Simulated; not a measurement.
# Te2Mo: field gradients as cell or settings change, part 2 of 4

More tests of how the quadrupolar parameters of Te2Mo respond to changes of cell, atoms or settings. The cell is an entry of the Crystallography Open Database (COD). Its positions were relaxed in an earlier run. Planned: z stretched by -3 %, ions relaxed; z stretched by -2 %, ions relaxed; z stretched by -1 %, ions relaxed; z stretched by +1 %, ions relaxed.

DFT, PBE, plane-wave PAW, default files, scalar-relativistic, frozen cores.

### 3 Z stretched by -2 %, ions relaxed

The input, input.yaml:

```yaml
crystal:
  lattice:
    - [6.33, 0.0, 0.0]
    - [0.0, 3.469, 0.0]
    - [-0.9467947088, 0.0, 13.5510713178]
  atoms:
    - { symbol: Te, position: [0.5570523051, 0.75, 0.3504186834] }
    - { symbol: Te, position: [0.4429476949, 0.25, 0.6495813166] }
    - { symbol: Te, position: [0.5876770725, 0.25, 0.1042268267] }
    - { symbol: Te, position: [0.4123229275, 0.75, 0.8957731733] }
    - { symbol: Te, position: [0.0968144949, 0.75, 0.1499660938] }
    - { symbol: Te, position: [0.9031855051, 0.25, 0.8500339062] }
    - { symbol: Te, position: [0.0548087618, 0.25, 0.3954756197] }
    - { symbol: Te, position: [0.9451912382, 0.75, 0.6045243803] }
    - { symbol: Mo, position: [0.3207161047, 0.75, 0.5067318476] }
    - { symbol: Mo, position: [0.6792838953, 0.25, 0.4932681524] }
    - { symbol: Mo, position: [0.1813708632, 0.25, 0.0076732685] }
    - { symbol: Mo, position: [0.8186291368, 0.75, 0.9923267315] }
kpoints:
  mp_grid: { grid: [7, 13, 4] }
scf:
  occupations: { method: fermi_dirac, width: 0.05 }
hamiltonian:
  xc: pbe
  pseudopotentials: { kind: paw, frozen_core: stored }
output:
  forces: true
  stress: true
  populations: true
  efg: { quadrupole_moments_barn: { Mo: -0.022 } }
relax:
  f_tol: 0.02
  max_steps: 60
```

The run is started by

```
> dft run input.yaml --threads 4 --pin off --max-ram 8192MiB --backend cpu --events-out ev --progress --plain --runs-dir out
```

The program printed:

```text
Warning: output.stress: scf.convergence.dr2_threshold = 1e-7 eV (the SCF's general default) is looser than the 1.2e-9 eV advised for a printed stress (1e-10 eV for each atom of the cell: 12). What an SCF threshold leaves in a stress goes as its square root, and in the free energy as the threshold itself, and one threshold admits the most on a small cell: of the crystals measured, under no hybrid functional and no lock of the moments, on runs that ended without the residual-converged pass, on stresses that held no estimate of that error, the worst erred by over 100 MPa in a component at 1e-7 eV an atom and by under 5 at 1e-10. Every solve of this run answers to scf.convergence.dr2_threshold, and the tensor of one is reported: a single SCF on the reported geometry and on this run's grids (its basis.xc_grid and basis.ecutrho_ratio typed), with scf.convergence.dr2_threshold at 1.2e-9 eV or tighter, prints it and tightens no other solve. Else set scf.convergence.dr2_threshold to 1.2e-9 eV or tighter. The threshold is an SCF's pass mark: one that does not reach it within its budget of iterations ends unconverged, or closes short of it on a stop that the run arms, and scf.convergence.dr2_threshold's page says what that costs each kind of run
Warning: RAYON_NUM_THREADS=4 ignored (pool sized by the plan → 4); use --threads N
Mo, Te: output.efg is read without spin–orbit coupling, which moves field gradients at and beside such atoms by some per cent and up to a factor of two; PAW files take it under magnetization.noncollinear and magnetization.spin_orbit
[... 9 set-up lines as earlier in the session ...]
Crystal: 12 atoms, lattice volume = 297.565 Å³
Basis set: ecut = 420 eV, 5823 PW (Γ), exchange–correlation on 90×48×192 points (8 copies of the dense FFT grid, shifted against one another)
Bands: 111, of which v1, the nominal top of the filled ones, is band 92 counted from 1 (91 counted from 0)
[... 2 set-up lines as earlier in the session ...]
k-points: 105 of 364
[... 8 set-up lines as earlier in the session ...]
SCF iter   1: F=—  HF=-75666.491991 eV  |F-HF|=—  |Δ(HF+E_count)|=         —  Δρ=4.32e-3  dr2=4.84e-2  ethr=1.77e-3  ⟨swp⟩=6.0  Hψ=42570  notcnv=0  defer=135
preconditioner: auto → LDOS  [metal: Δε(μ)=0.007 eV  Ē_g=7.329 eV  σ=0.050 eV  W_gap=0.04  n_scr=82 (ndim 8)  ℏωp=18.3 eV  f_vac=0.023  D(μ)=3.93/eV (n_scr^D=16)  β→1.0]
SCF iter   2: F=—  HF=-75666.512079 eV  |F-HF|=—  |Δ(HF+E_count)|=   2.01e-2  Δρ=2.42e-3  dr2=6.92e-2  ethr=2.63e-5  ⟨swp⟩=2.0  Hψ=18427  notcnv=0  defer=782
SCF iter   3: F=—  HF=-75666.505596 eV  |F-HF|=—  |Δ(HF+E_count)|=   6.48e-3  Δρ=9.55e-4  dr2=9.43e-3  ethr=2.63e-5  ⟨swp⟩=2.0  Hψ=14971  notcnv=0  defer=782
SCF iter   4: F=—  HF=-75666.504608 eV  |F-HF|=—  |Δ(HF+E_count)|=   9.87e-4  Δρ=1.86e-4  dr2=3.38e-4  ethr=5.13e-6  ⟨swp⟩=2.0  Hψ=12815  notcnv=0  defer=772
SCF iter   5: F=—  HF=-75666.504563 eV  |F-HF|=—  |Δ(HF+E_count)|=   4.49e-5  Δρ=3.95e-5  dr2=1.27e-5  ethr=1.83e-7  ⟨swp⟩=2.0  Hψ=14057  notcnv=0  defer=753
SCF iter   6: F=-75666.504561 eV  HF=-75666.504561 eV  |F-HF|=1.54e-7  |Δ(HF+E_count)|=   2.17e-6  Δρ=9.61e-6  dr2=4.33e-7  ethr=5.43e-9  ⟨swp⟩=4.2  Hψ=34454  notcnv=0
SCF 1 converged in 6 iterations: F = -75666.504561 eV  dr2 = 4.33e-7
relax step   1: F+E_penalty+E_count = -75666.50456107 eV  Δ(F+E_penalty+E_count) = +0.000e0 eV  max|allowed force component| = 5.436e-1 eV/Å  Δτ_max = 0.0000 Å  (6 SCF iters, dr2 threshold 1.00e-5 eV, accepted)
Initial density: handed on by an earlier stage of this run
Initial wavefunctions: those handed on with the density
iter 1 solved again at ethr=2.64e-4 eV; its pass at ethr=3.10e-3 eV (dr2=4.86e-1 eV) is discarded
SCF iter   1: F=—  HF=-75666.340422 eV  |F-HF|=—  |Δ(HF+E_count)|=         —  Δρ=8.00e-3  dr2=4.56e-1  ethr=2.64e-4  ⟨swp⟩=1.7  Hψ=38199  notcnv=0  defer=702
preconditioner: auto → Kerker (q_TF=auto, 2.518 Å⁻¹)  [metal: Δε(μ)=0.005 eV  Ē_g=7.111 eV  σ=0.050 eV  W_gap=0.03  n_scr=82 (ndim 8)  ℏωp=18.3 eV  f_vac=0.007  D(μ)=4.32/eV (n_scr^D=16)]
SCF iter   2: F=—  HF=-75666.306891 eV  |F-HF|=—  |Δ(HF+E_count)|=   3.35e-2  Δρ=4.56e-3  dr2=1.64e-1  ethr=2.48e-4  ⟨swp⟩=2.0  Hψ=11510  notcnv=0  defer=702
SCF iter   3: F=—  HF=-75666.289648 eV  |F-HF|=—  |Δ(HF+E_count)|=   1.72e-2  Δρ=5.65e-4  dr2=2.20e-3  ethr=8.92e-5  ⟨swp⟩=2.0  Hψ=13913  notcnv=0  defer=702
SCF iter   4: F=—  HF=-75666.289587 eV  |F-HF|=—  |Δ(HF+E_count)|=   6.09e-5  Δρ=1.28e-4  dr2=1.25e-4  ethr=1.19e-6  ⟨swp⟩=2.0  Hψ=14239  notcnv=0  defer=702
iter 5 did not close the SCF: its close was put off for the readings that it lacked (scf_convergence_deferred on its scf_iter line)
SCF iter   5: F=-75666.289582 eV  HF=-75666.289586 eV  |F-HF|=4.05e-6  |Δ(HF+E_count)|=   4.29e-7  Δρ=5.31e-5  dr2=1.33e-5  ethr=6.79e-8  ⟨swp⟩=2.0  Hψ=14626  notcnv=0  defer=702
SCF iter   6: F=-75666.289587 eV  HF=-75666.289587 eV  |F-HF|=4.93e-8  |Δ(HF+E_count)|=   4.38e-7  Δρ=1.67e-5  dr2=1.59e-6  ethr=7.25e-9  ⟨swp⟩=2.0  Hψ=36382  notcnv=0
SCF 2 converged in 6 iterations: F = -75666.289587 eV  dr2 = 1.59e-6
relax step   2: F+E_penalty+E_count = -75666.28958659 eV  Δ(F+E_penalty+E_count) = +2.150e-1 eV  max|allowed force component| = 1.081e0 eV/Å  Δτ_max = 0.1176 Å  (6 SCF iters, dr2 threshold 1.85e-5 eV, rejected (line search))
SCF iter   1: F=—  HF=-75666.573601 eV  |F-HF|=—  |Δ(HF+E_count)|=         —  Δρ=5.41e-3  dr2=1.96e-1  ethr=1.19e-3  ⟨swp⟩=4.0  Hψ=22292  notcnv=0  defer=691
preconditioner: auto → LDOS  [metal: Δε(μ)=0.011 eV  Ē_g=7.220 eV  σ=0.050 eV  W_gap=0.05  n_scr=82 (ndim 8)  ℏωp=18.3 eV  f_vac=0.019  D(μ)=4.07/eV (n_scr^D=16)  β→1.0]
SCF iter   2: F=—  HF=-75666.581557 eV  |F-HF|=—  |Δ(HF+E_count)|=   7.96e-3  Δρ=5.64e-3  dr2=2.65e-1  ethr=1.06e-4  ⟨swp⟩=3.0  Hψ=17579  notcnv=0  defer=724
SCF iter   3: F=—  HF=-75666.551131 eV  |F-HF|=—  |Δ(HF+E_count)|=   3.04e-2  Δρ=1.06e-3  dr2=1.20e-2  ethr=1.06e-4  ⟨swp⟩=2.0  Hψ=14854  notcnv=0  defer=724
SCF iter   4: F=—  HF=-75666.549736 eV  |F-HF|=—  |Δ(HF+E_count)|=   1.39e-3  Δρ=2.46e-4  dr2=3.27e-4  ethr=6.51e-6  ⟨swp⟩=2.0  Hψ=13701  notcnv=0  defer=724
SCF iter   5: F=—  HF=-75666.549658 eV  |F-HF|=—  |Δ(HF+E_count)|=   7.82e-5  Δρ=4.07e-5  dr2=7.13e-6  ethr=1.78e-7  ⟨swp⟩=2.2  Hψ=16993  notcnv=0  defer=724
SCF iter   6: F=—  HF=-75666.549721 eV  |F-HF|=—  |Δ(HF+E_count)|=   6.37e-5  Δρ=1.37e-5  dr2=9.57e-7  ethr=3.87e-9  ⟨swp⟩=2.0  Hψ=20412  notcnv=0  defer=724
SCF iter   7: F=-75666.549721 eV  HF=-75666.549721 eV  |F-HF|=1.88e-8  |Δ(HF+E_count)|=   7.89e-8  Δρ=4.30e-6  dr2=6.82e-8  ethr=5.43e-11  ⟨swp⟩=3.0  Hψ=44551  notcnv=0
SCF 3 converged in 7 iterations: F = -75666.549721 eV  dr2 = 6.82e-8
relax step   3: F+E_penalty+E_count = -75666.54972124 eV  Δ(F+E_penalty+E_count) = -4.516e-2 eV  max|allowed force component| = 6.685e-2 eV/Å  Δτ_max = 0.0439 Å  (7 SCF iters, accepted)
SCF iter   1: F=—  HF=-75666.550461 eV  |F-HF|=—  |Δ(HF+E_count)|=         —  Δρ=3.47e-4  dr2=4.11e-4  ethr=5.30e-6  ⟨swp⟩=2.0  Hψ=18606  notcnv=0  defer=735
preconditioner: auto → LDOS  [metal: Δε(μ)=0.003 eV  Ē_g=7.249 eV  σ=0.050 eV  W_gap=0.02  n_scr=82 (ndim 8)  ℏωp=18.3 eV  f_vac=0.019  D(μ)=3.94/eV (n_scr^D=16)  β→1.0]
SCF iter   2: F=—  HF=-75666.550484 eV  |F-HF|=—  |Δ(HF+E_count)|=   2.27e-5  Δρ=2.65e-4  dr2=5.58e-4  ethr=2.23e-7  ⟨swp⟩=2.0  Hψ=18488  notcnv=0  defer=735
SCF iter   3: F=—  HF=-75666.550414 eV  |F-HF|=—  |Δ(HF+E_count)|=   6.97e-5  Δρ=7.90e-5  dr2=6.39e-5  ethr=2.23e-7  ⟨swp⟩=2.0  Hψ=13693  notcnv=0  defer=735
SCF iter   4: F=—  HF=-75666.550473 eV  |F-HF|=—  |Δ(HF+E_count)|=   5.88e-5  Δρ=1.84e-5  dr2=1.57e-6  ethr=3.47e-8  ⟨swp⟩=2.0  Hψ=13003  notcnv=0  defer=735
SCF iter   5: F=-75666.550473 eV  HF=-75666.550473 eV  |F-HF|=4.73e-8  |Δ(HF+E_count)|=   3.82e-7  Δρ=3.24e-6  dr2=5.56e-8  ethr=5.43e-11  ⟨swp⟩=3.0  Hψ=44639  notcnv=0
SCF 4 converged in 5 iterations: F = -75666.550473 eV  dr2 = 5.56e-8
relax step   4: F+E_penalty+E_count = -75666.55047281 eV  Δ(F+E_penalty+E_count) = -7.516e-4 eV  max|allowed force component| = 8.317e-3 eV/Å  Δτ_max = 0.0066 Å  (5 SCF iters, accepted)
NSCF: frozen V_eff on 105 k-points
the band table was solved once a step of the walk had ended and its energy, with any forces and stress, was formed, with the checks that follow a solve (52449 applications of the Hamiltonian). They found nothing against the state; the energy, forces and stress were not computed again (output.eigenvalues in the input reference)
SCF converged after 5 iterations
Free energy (F): -75666.550473 eV
Harris-Foulkes:  -75666.550473 eV  (|F-HF|=4.73e-8)
Internal energy: -75666.516894 eV  (E = F + TS)
E sigma→0 (E₀):  -75666.533683 eV
Entropy (-TS):   -0.033579 eV (-2.798 meV/atom)
Fermi energy:    12.928526 eV
--- Per-component energies (eV) ---
  E_band       = -2266.270825
  E_kinetic    = 3218.525786
  E_local      = -14529.011219  (includes V_loc(G=0)·N_el)
  E_nonlocal   = -1906.595726
  E_hartree    = 8162.647736
  E_xc         = -1732.177949
  E_vxc        = -1754.731473  (∫ρ·V_xc dr)
  E_paw        = -50107.095559  (= ΣΔE_a)
  E_vpaw       = -3619.740120  (= ΣTr[D̂ρ^β])
  E_aug_tail   = -0.001247  (compensation charges beyond the density's cutoff)
  E_ewald      = -18772.808716
  E_smearing   = -0.033579  (= −TS)
  E_closure    = 0.000000  (closes the sum)
  Σ components = -75666.550473   (vs F -75666.550473, Δ=0.00e0)
--- Forces (eV/Å), atoms counted from 1 ---
  atom   1  Te     0.00099682     0.00000000    -0.00421989
  atom   2  Te    -0.00099682    -0.00000000     0.00421989
  atom   3  Te    -0.00173912    -0.00000000    -0.00698748
  atom   4  Te     0.00173912     0.00000000     0.00698748
  atom   5  Te     0.00067147    -0.00000000     0.00401932
  atom   6  Te    -0.00067147     0.00000000    -0.00401932
  atom   7  Te    -0.00401911    -0.00000000     0.00831700
  atom   8  Te     0.00401911     0.00000000    -0.00831700
  atom   9  Mo    -0.00533767    -0.00000000    -0.00250869
  atom  10  Mo     0.00533767     0.00000000     0.00250869
  atom  11  Mo     0.00630867     0.00000000    -0.00000824
  atom  12  Mo    -0.00630867    -0.00000000     0.00000824
  max |Σ_I F_I| component: 1.73e-18 eV/Å
--- Stress (GPa, compression-positive) ---
        2.948124      -0.000000       0.046540
       -0.000000       2.883747      -0.000000
        0.046539      -0.000000       2.589919
  P = ⅓ Tr σ = 2.8073 GPa (28.073 kbar)
--- PAW observables at the nuclei: V_zz in 10²¹ V/m², potentials from the cell's mean, atoms counted from 1 ---
  atom   1  Te V_zz =   -13.238776   η = 0.8254   by run symmetry: allowed
            electrostatic potential = -8651.871053 V   contact ρ = none
  atom   2  Te V_zz =   -13.238776   η = 0.8254   by run symmetry: allowed
            electrostatic potential = -8651.871053 V   contact ρ = none
  atom   3  Te V_zz =   +18.615733   η = 0.4861   by run symmetry: allowed
            electrostatic potential = -8651.959194 V   contact ρ = none
  atom   4  Te V_zz =   +18.615733   η = 0.4861   by run symmetry: allowed
            electrostatic potential = -8651.959194 V   contact ρ = none
  atom   5  Te V_zz =   -13.917788   η = 0.6815   by run symmetry: allowed
            electrostatic potential = -8651.900743 V   contact ρ = none
  atom   6  Te V_zz =   -13.917788   η = 0.6815   by run symmetry: allowed
            electrostatic potential = -8651.900743 V   contact ρ = none
  atom   7  Te V_zz =   +17.912299   η = 0.4370   by run symmetry: allowed
            electrostatic potential = -8651.922769 V   contact ρ = none
  atom   8  Te V_zz =   +17.912299   η = 0.4370   by run symmetry: allowed
            electrostatic potential = -8651.922769 V   contact ρ = none
  atom   9  Mo V_zz =    -6.105860   η = 0.8710   by run symmetry: allowed   C_q = +3.2481 MHz
            electrostatic potential = -6354.485980 V   contact ρ = none
  atom  10  Mo V_zz =    -6.105860   η = 0.8710   by run symmetry: allowed   C_q = +3.2481 MHz
            electrostatic potential = -6354.485980 V   contact ρ = none
  atom  11  Mo V_zz =    -6.308185   η = 0.8610   by run symmetry: allowed   C_q = +3.3557 MHz
            electrostatic potential = -6354.506708 V   contact ρ = none
  atom  12  Mo V_zz =    -6.308185   η = 0.8610   by run symmetry: allowed   C_q = +3.3557 MHz
            electrostatic potential = -6354.506708 V   contact ρ = none
--- Band table (eV; the first three rows and the last of 105) ---
  k-point 0: bands = ["-48.2132", "-48.1918", "-48.1507", "-48.1296", "-24.2026", "-24.1959", "-24.1871", "-24.1869", "-24.1744", "-24.1674", "-24.1623", "-24.1572", "-24.1569", "-24.1567", "-24.1483", "-24.1350", "-24.1338", "-24.1295", "-24.1276", "-24.1273", "-24.1204", "-24.1180", "-24.1136", "-24.1072", "-24.1005", "-24.0993", "-24.0983", "-24.0979", "-24.0847", "-24.0805", "-24.0771", "-24.0672", "-24.0660", "-24.0648", "-24.0407", "-24.0378", "-24.0303", "-24.0285", "-24.0232", "-24.0189", "-24.0013", "-23.9933", "-23.9866", "-23.9819", "-22.4691", "-22.4472", "-22.3698", "-22.3543", "-22.3487", "-22.3328", "-22.1991", "-22.1953", "-22.1791", "-22.1718", "-22.0383", "-22.0157", "-0.4156", "-0.0104", "0.4787", "1.1371", "1.4510", "1.6753", "1.7005", "1.9970", "6.8557", "6.9759", "7.2389", "7.6757", "8.2212", "8.4452", "8.5356", "8.7355", "9.2511", "10.2528", "10.2539", "10.3476", "10.3734", "10.3924", "10.5805", "10.8080", "11.0509", "11.0752", "11.4079", "11.6232", "11.8829", "12.1037", "12.2538", "12.4227", "12.4295", "12.7200", "13.0058", "13.1236", "13.3536", "13.6349", "13.7670", "13.8867", "13.9068", "14.6042", "14.8545", "14.9070", "15.1275", "15.5881", "15.7353", "15.8414", "15.9126", "16.1396", "16.2719", "16.4908", "17.4114", "17.5550", "17.9377"]
  k-point 1: bands = ["-48.2132", "-48.1918", "-48.1507", "-48.1296", "-24.2026", "-24.1959", "-24.1871", "-24.1869", "-24.1744", "-24.1674", "-24.1623", "-24.1572", "-24.1569", "-24.1567", "-24.1483", "-24.1350", "-24.1338", "-24.1295", "-24.1276", "-24.1273", "-24.1204", "-24.1180", "-24.1136", "-24.1072", "-24.1005", "-24.0993", "-24.0983", "-24.0979", "-24.0847", "-24.0805", "-24.0771", "-24.0672", "-24.0660", "-24.0648", "-24.0407", "-24.0378", "-24.0303", "-24.0285", "-24.0232", "-24.0189", "-24.0013", "-23.9933", "-23.9866", "-23.9819", "-22.4691", "-22.4472", "-22.3698", "-22.3543", "-22.3487", "-22.3328", "-22.1991", "-22.1953", "-22.1791", "-22.1718", "-22.0383", "-22.0157", "-0.3781", "-0.1128", "0.6173", "1.0664", "1.4563", "1.5518", "1.8290", "1.9809", "6.8934", "7.0957", "7.1618", "7.7403", "8.0000", "8.1503", "8.6117", "9.0124", "9.3670", "10.2689", "10.2850", "10.3497", "10.3561", "10.3892", "10.4291", "10.8689", "10.9734", "11.1243", "11.4085", "11.5700", "11.9320", "12.1292", "12.2256", "12.2432", "12.6704", "12.7486", "12.9501", "13.0958", "13.3581", "13.5465", "13.7816", "13.8750", "14.0875", "14.6432", "14.8278", "14.8835", "15.0722", "15.2457", "15.8320", "15.9934", "16.0371", "16.1451", "16.2204", "16.3887", "17.4452", "17.7702", "17.9179"]
  k-point 2: bands = ["-48.2132", "-48.1918", "-48.1507", "-48.1296", "-24.2026", "-24.1959", "-24.1871", "-24.1869", "-24.1744", "-24.1674", "-24.1623", "-24.1572", "-24.1569", "-24.1567", "-24.1483", "-24.1351", "-24.1338", "-24.1295", "-24.1276", "-24.1273", "-24.1204", "-24.1180", "-24.1136", "-24.1072", "-24.1005", "-24.0993", "-24.0983", "-24.0979", "-24.0847", "-24.0805", "-24.0771", "-24.0672", "-24.0660", "-24.0648", "-24.0407", "-24.0378", "-24.0303", "-24.0285", "-24.0232", "-24.0189", "-24.0013", "-23.9933", "-23.9866", "-23.9819", "-22.4691", "-22.4472", "-22.3698", "-22.3543", "-22.3487", "-22.3328", "-22.1991", "-22.1953", "-22.1791", "-22.1718", "-22.0383", "-22.0157", "-0.2836", "-0.2545", "0.8513", "0.8789", "1.4782", "1.4825", "1.9213", "1.9343", "6.9766", "7.0337", "7.4283", "7.4734", "7.8912", "8.0544", "8.6917", "8.9853", "9.7746", "9.9531", "10.2986", "10.3201", "10.3573", "10.3844", "10.6273", "10.6742", "11.0007", "11.1752", "11.3969", "11.5178", "12.0291", "12.0843", "12.1631", "12.2244", "12.8274", "12.8445", "12.9039", "12.9647", "13.3651", "13.4802", "13.8018", "13.8577", "14.3316", "14.5925", "14.8534", "14.9188", "14.9640", "14.9670", "16.0489", "16.0553", "16.1177", "16.1506", "16.1710", "16.1814", "17.5944", "17.7456", "18.0038"]
  k-point 104: bands = ["-48.1801", "-48.1726", "-48.1588", "-48.1514", "-24.2007", "-24.2001", "-24.1744", "-24.1735", "-24.1705", "-24.1699", "-24.1688", "-24.1678", "-24.1469", "-24.1458", "-24.1410", "-24.1403", "-24.1395", "-24.1390", "-24.1309", "-24.1296", "-24.1131", "-24.1117", "-24.1081", "-24.1070", "-24.1012", "-24.1002", "-24.0924", "-24.0920", "-24.0786", "-24.0774", "-24.0761", "-24.0750", "-24.0591", "-24.0588", "-24.0425", "-24.0411", "-24.0336", "-24.0326", "-24.0199", "-24.0192", "-23.9969", "-23.9958", "-23.9830", "-23.9823", "-22.4989", "-22.4972", "-22.4772", "-22.4755", "-22.2817", "-22.2725", "-22.2605", "-22.2514", "-22.1072", "-22.0876", "-22.0846", "-22.0651", "1.6963", "1.7718", "1.8477", "1.8789", "2.0055", "2.1109", "2.2064", "2.2507", "6.8653", "6.9255", "7.0422", "7.0847", "7.7518", "7.8776", "7.9571", "8.0985", "9.1584", "9.1759", "9.3598", "9.4945", "10.0138", "10.0627", "10.2308", "10.2610", "10.4313", "10.4586", "10.6836", "10.7116", "10.8650", "10.9531", "11.0301", "11.0911", "11.7255", "11.7557", "11.8137", "11.8673", "13.7626", "13.8275", "13.9428", "13.9812", "14.4254", "14.5467", "14.5886", "14.7298", "14.9659", "15.0169", "15.1060", "15.2347", "15.9133", "16.1501", "16.2109", "16.2648", "17.1147", "17.2654", "17.5061"]
--- Relaxed structure (4 steps of the walk, 3 accepted, 0 SCFs on fresh bases) ---
  F+E_penalty+E_count = -75666.55047281 eV   max|allowed force component| = 8.317e-3 eV/Å
  atoms:
    - { symbol: Te, position: [0.5568290666367919, 0.75, 0.34779128912098767] }
    - { symbol: Te, position: [0.44317093336320823, 0.24999999999999997, 0.6522087108790122] }
    - { symbol: Te, position: [0.588079501261182, 0.24999999999999997, 0.10548503669068458] }
    - { symbol: Te, position: [0.41192049873881803, 0.75, 0.8945149633093152] }
    - { symbol: Te, position: [0.0964176234417864, 0.75, 0.15269413931421166] }
    - { symbol: Te, position: [0.9035823765582135, 0.24999999999999997, 0.8473058606857882] }
    - { symbol: Te, position: [0.054466933704006376, 0.24999999999999997, 0.39412431357391736] }
    - { symbol: Te, position: [0.9455330662959937, 0.75, 0.6058756864260826] }
    - { symbol: Mo, position: [0.3205243962906757, 0.75, 0.5067086235324522] }
    - { symbol: Mo, position: [0.6794756037093244, 0.24999999999999997, 0.4932913764675478] }
    - { symbol: Mo, position: [0.18159956859217707, 0.24999999999999997, 0.007917923900259315] }
    - { symbol: Mo, position: [0.8184004314078231, 0.75, 0.9920820760997405] }
--- Löwdin populations: 12 sites ---
  site symbol       q [e]
     0     Te     15.8636
     1     Te     15.8636
     2     Te     15.9266
     3     Te     15.9266
     4     Te     15.8580
     5     Te     15.8580
     6     Te     15.9224
     7     Te     15.9224
     8     Mo     14.0238
     9     Mo     14.0238
    10     Mo     14.0257
    11     Mo     14.0257
  spilling = 0.004129 (of n_electrons = 184.000000)
```

Wall time 1.9 min (4 threads of Intel Xeon 6975P-C (Granite Rapids), shared host); peak memory 3 GiB.

The steps of the relaxation:

```
        step  energy change (eV)  largest force component (eV/Å)
           1              0.0000                           0.544
2 (rejected)              0.2150                           1.081
           3             -0.0452                           0.067
           4             -0.0459                           0.008
```

Atom 6 and its like (Te) moved farthest, 0.037 Å; the mean move was 0.019 Å.

At the end: no gap over 0.1 eV on the mesh, largest force 0.009 eV/Å, pressure 2.8 GPa.

Beside the values of step 2 (V_zz in 10²¹ V/m²):

```
site   atoms  V_zz, step 2  V_zz, step 3  η, step 2  η, step 3
 Te1    1, 2        -12.73        -13.24       0.85       0.83
 Te3    3, 4         17.92         18.62       0.43       0.49
 Te5    5, 6        -13.49        -13.92       0.68       0.68
 Te7    7, 8         17.02         17.91       0.35       0.44
 Mo9   9, 10         -6.05         -6.11       0.88       0.87
Mo11  11, 12         -6.27         -6.31       0.86       0.86
```

The sizes of the gradients above 0.15 moved by 4 % in the median, 5 % at the site that moves most (small gradients counted from 0.15; Te7, 17.02 to 17.91). With rigid cores the core electrons don't respond to the crystal's field.

(Continued in part 3 of 4.)
